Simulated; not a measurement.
# Sr3BiN: how the settings move a single-point run

Aim: see which settings change the result for Sr3BiN, by how much, and at what cost.

Method: reference: DFT, HSE06, plane waves, PAW.

1 further run of the same task is left out (for a known fault of the program).

## 1. The system as given

Symmetry: Pm-3m, No. 221, cubic system. Conventional cell: a = 5.225 Å, b = 5.225 Å, c = 5.225 Å, α = 90.00°, β = 90.00°, γ = 90.00°. Around Sr (site symmetry 4/mmm) lie 2 N at 2.61 Å. Bi (site symmetry m-3m) has 12 Sr at 3.69 Å as nearest neighbours. N (site symmetry m-3m) is surrounded by 6 Sr at 2.61 Å.

As a file:

```
Sr Bi N
1.0
     5.22491    0.00000    0.00000
     0.00000    5.22491    0.00000
     0.00000    0.00000    5.22491
Sr Bi N
3 1 1
Direct
  0.50000 0.50000 0.00000
  0.00000 0.50000 0.50000
  0.50000 0.00000 0.50000
  0.00000 0.00000 0.00000
  0.50000 0.50000 0.50000
```

## 2. Reference

input.yaml reads:

```yaml
crystal:
  lattice:
    - [5.2249080573, 0.0, 0.0]
    - [0.0, 5.2249080573, 0.0]
    - [0.0, 0.0, 5.2249080573]
  atoms:
    - { symbol: Sr, position: [0.5, 0.5, 0.0] }
    - { symbol: Sr, position: [0.0, 0.5, 0.5] }
    - { symbol: Sr, position: [0.5, 0.0, 0.5] }
    - { symbol: Bi, position: [0.0, 0.0, 0.0] }
    - { symbol: "N", position: [0.5, 0.5, 0.5] }
kpoints:
  mp_grid: { grid: [2, 2, 2] }
hamiltonian:
  xc: hse06
  pseudopotentials: { paw: { folder: soft_1 } }
scf:
  occupations: { method: fixed }
  n_extra_bands: 5
output:
  forces: true
  stress: true
  eigenvalues: true
```

Started as:

```sh
> dft run input.yaml --threads 4 --pin off --max-ram 4608MiB --backend cpu --events-out ev --progress --plain --runs-dir out
```

Output, cut to the lines that bear on the results:

```text
Warning: output.stress: scf.convergence.dr2_threshold = 1e-7 eV (the SCF's general default) is looser than the 5e-10 eV advised for a printed stress (1e-10 eV for each atom of the cell: 5). What an SCF threshold leaves in a stress goes as its square root, and in the free energy as the [...]
Warning: output.stress: scf.exx.energy_threshold = 1e-6 eV is looser than the 5e-8 eV advised for a stress under a hybrid functional (1e-8 eV for each atom of the cell: 5). Every SCF of the exchange loop can meet its threshold on dr2 while the loop round them stops early: no threshold on [...]
Warning: RAYON_NUM_THREADS=4 ignored (pool sized by the plan → 4); use --threads N
scf.n_extra_bands = 5 over 25 filled bands (N_el = 50.0): the run solves 30 bands
[...]
Pseudopotentials: kind: paw
Pseudopotential: Sr, paw, valence charge 10, recommended cutoff 420 eV (normal), <dir>
Pseudopotential: Bi, paw, valence charge 15, recommended cutoff 420 eV (normal), <dir>
Pseudopotential: N, paw, valence charge 5, recommended cutoff 420 eV (normal), <dir>
Functional definition: HSE06
[...]
davidson cushion auto → on  (no smearing: the cushion is to keep the highest requested band from converging to the state above it; pin scf.eigensolver.cushion to override)
Crystal: 5 atoms, lattice volume = 142.638 Å³
Basis set: ecut = 420 eV, 2801 PW (Γ), exchange–correlation on 72×72×72 points (8 copies of the dense FFT grid, shifted against one another)
Bands: 30, of which v1, the nominal top of the filled ones, is band 25 counted from 1 (24 counted from 0)
Symmetry: 48 space group operations
Space group: Pm-3m (ITA 221), of the structure as read, at distance tolerance 5.2e-5 Å
k-points: 4 of 8
[...]
SCF iter   1: F=—  HF=-23420.624496 eV  |F-HF|=—  |Δ(HF+E_count)|=         —  Δρ=3.44e-2  dr2=4.81e0  ethr=1.00e-1  ⟨swp⟩=8.0  Hψ=394  notcnv=0
[...]
SCF 1 stopped early in 14 iterations: F = -23419.549334 eV  dr2 = 1.14e-6
[...]
Frozen-core exchange: fock
[...]
SCF 2 stopped early in 8 iterations: F = -23431.034693 eV  dr2 = 4.76e-7
hybrid outer 1: dexx = +1.889e-2 eV, tail = 1.93e-5 eV
[...]
Frozen-core exchange: fock
[...]
SCF iter   3: F=-23431.034541 eV  HF=-23431.034541 eV  |F-HF|=4.65e-9  |Δ(HF+E_count)|=   1.70e-7  Δρ=3.01e-6  dr2=8.00e-9  ethr=1.38e-10  ⟨swp⟩=4.8  Hψ=403  notcnv=0
[...]
hybrid outer 2: dexx = +3.311e-7 eV, tail = 2.36e-8 eV, Δε = 1.39e-3 eV (about 5.33e-5 eV left of the loop's levels)
the search or the solves at the SCF's close seem to have found levels that the self-consistency loop had missed (the run counts 1). By its estimate they hold under 1e-12 electrons; where the run keeps them, the occupations were computed again with them
hybrid SCF converged: 2 outer / 11 inner (+14 warm-up), last move |dexx| = 3.31e-7 eV, tail = 2.36e-8 eV
Stability not checked: this state was not tested for a lower state beside it, because the functional holds exact exchange (a hybrid, or Hartree-Fock), whose exchange loop this test does not read (fock_operator; see scf.lower_state_search)
Free energy (F): -23431.034542 eV
Frozen-core exchange: fock
[...]
E sigma→0 (E₀):  -23431.034542 eV
Fermi energy:    8.452360 eV
[...]
--- Forces (eV/Å), atoms counted from 1 ---
  atom   1  Sr     0.00000000     0.00000000     0.00000000
  atom   2  Sr     0.00000000    -0.00000000     0.00000000
  atom   3  Sr     0.00000000     0.00000000     0.00000000
  atom   4  Bi    -0.00000000     0.00000000     0.00000000
  atom   5  N     -0.00000000     0.00000000     0.00000000
[...]
--- Stress (GPa, compression-positive) ---
        0.622462       0.000000       0.000000
        0.000000       0.622462      -0.000000
        0.000000       0.000000       0.622462
  P = ⅓ Tr σ = 0.6225 GPa (6.225 kbar)
--- Band table (eV) ---
[...]
```

It took 8 s on 4 threads of Arm Neoverse V1, shared host; peak memory 0.82 GiB.

## 3. Changing settings: ecutwfc 750

input.yaml, as its differences from that of step 2:

```diff
@@ -23 +23,3 @@
   eigenvalues: true
+basis:
+  ecutwfc: 750
```

Started as:

```sh
> dft run input.yaml --threads 4 --pin off --max-ram 4608MiB --backend cpu --events-out ev --progress --plain --runs-dir out
```

Output, cut to the lines that bear on the results:

```text
Warning: output.stress: scf.convergence.dr2_threshold = 1e-7 eV (the SCF's general default) is looser than the 5e-10 eV advised for a printed stress (1e-10 eV for each atom of the cell: 5). What an SCF threshold leaves in a stress goes as its square root, and in the free energy as the [...]
Warning: output.stress: scf.exx.energy_threshold = 1e-6 eV is looser than the 5e-8 eV advised for a stress under a hybrid functional (1e-8 eV for each atom of the cell: 5). Every SCF of the exchange loop can meet its threshold on dr2 while the loop round them stops early: no threshold on [...]
Warning: RAYON_NUM_THREADS=4 ignored (pool sized by the plan → 4); use --threads N
scf.n_extra_bands = 5 over 25 filled bands (N_el = 50.0): the run solves 30 bands
[...]
Pseudopotentials: kind: paw
Pseudopotential: Sr, paw, valence charge 10, recommended cutoff 420 eV (normal), <dir>
Pseudopotential: Bi, paw, valence charge 15, recommended cutoff 420 eV (normal), <dir>
Pseudopotential: N, paw, valence charge 5, recommended cutoff 420 eV (normal), <dir>
Functional definition: HSE06
[...]
hybrid outer 2: dexx = +3.097e-7 eV, tail = 1.48e-8 eV, Δε = 1.78e-3 eV (about 6.09e-5 eV left of the loop's levels)
the search or the solves at the SCF's close seem to have found levels that the self-consistency loop had missed (the run counts 1). By its estimate they hold under 1e-12 electrons; where the run keeps them, the occupations were computed again with them
hybrid SCF converged: 2 outer / 11 inner (+14 warm-up), last move |dexx| = 3.10e-7 eV, tail = 1.48e-8 eV
Stability not checked: this state was not tested for a lower state beside it, because the functional holds exact exchange (a hybrid, or Hartree-Fock), whose exchange loop this test does not read (fock_operator; see scf.lower_state_search)
Free energy (F): -23431.038947 eV
Frozen-core exchange: fock
[...]
E sigma→0 (E₀):  -23431.038947 eV
Fermi energy:    8.452038 eV
[...]
--- Forces (eV/Å), atoms counted from 1 ---
  atom   1  Sr    -0.00000000     0.00000000     0.00000000
  atom   2  Sr    -0.00000000     0.00000000     0.00000000
  atom   3  Sr    -0.00000000    -0.00000000     0.00000000
  atom   4  Bi    -0.00000000     0.00000000     0.00000000
  atom   5  N      0.00000000     0.00000000    -0.00000000
[...]
--- Stress (GPa, compression-positive) ---
        0.616385      -0.000000       0.000000
       -0.000000       0.616385       0.000000
        0.000000       0.000000       0.616385
  P = ⅓ Tr σ = 0.6164 GPa (6.164 kbar)
--- Band table (eV) ---
[...]
```

Run time: 20 s. Hardware: 4 threads of Arm Neoverse V1, shared host; peak memory 2.2 GiB.

Changing the cutoff moves the energy by -0.9 meV/atom. More plane waves (750 against 420 eV) lower the energy, so the reference carries about that much basis error. Cost: 20 s against 8 s.

## 4. Side by side

```
           run     ending  energy change  pressure (GPa)  gap (eV)  force (eV/Å)  cycles  time
     reference  converged              0             0.6      0.96          0.00      25   8 s
1: ecutwfc 750  converged  -0.9 meV/atom             0.6      0.96          0.00      25  20 s
```

Residual by cycle in the longest SCF loop of each run; runs are numbered as in the table. The quantity is the density residual dr2, in eV.

```
cycle  reference    run 1
    1       4.81     4.83
    2       8.01     8.04
    3       3.42     3.42
    5      0.047   0.0474
    6       1.56     1.55
    7    0.00464  0.00424
    8      0.012   0.0139
    9    0.00283  0.00367
   10     0.0011  0.00139
   12     2.1e-4   3.0e-4
   13     1.7e-4   2.3e-4
   14     1.1e-6   1.7e-6
```

What this shows: Changing the cutoff moves the energy by -0.9 meV/atom. Cost: 20 s against 8 s. The gap of the reference lacks spin-orbit coupling, though the cell holds Bi.
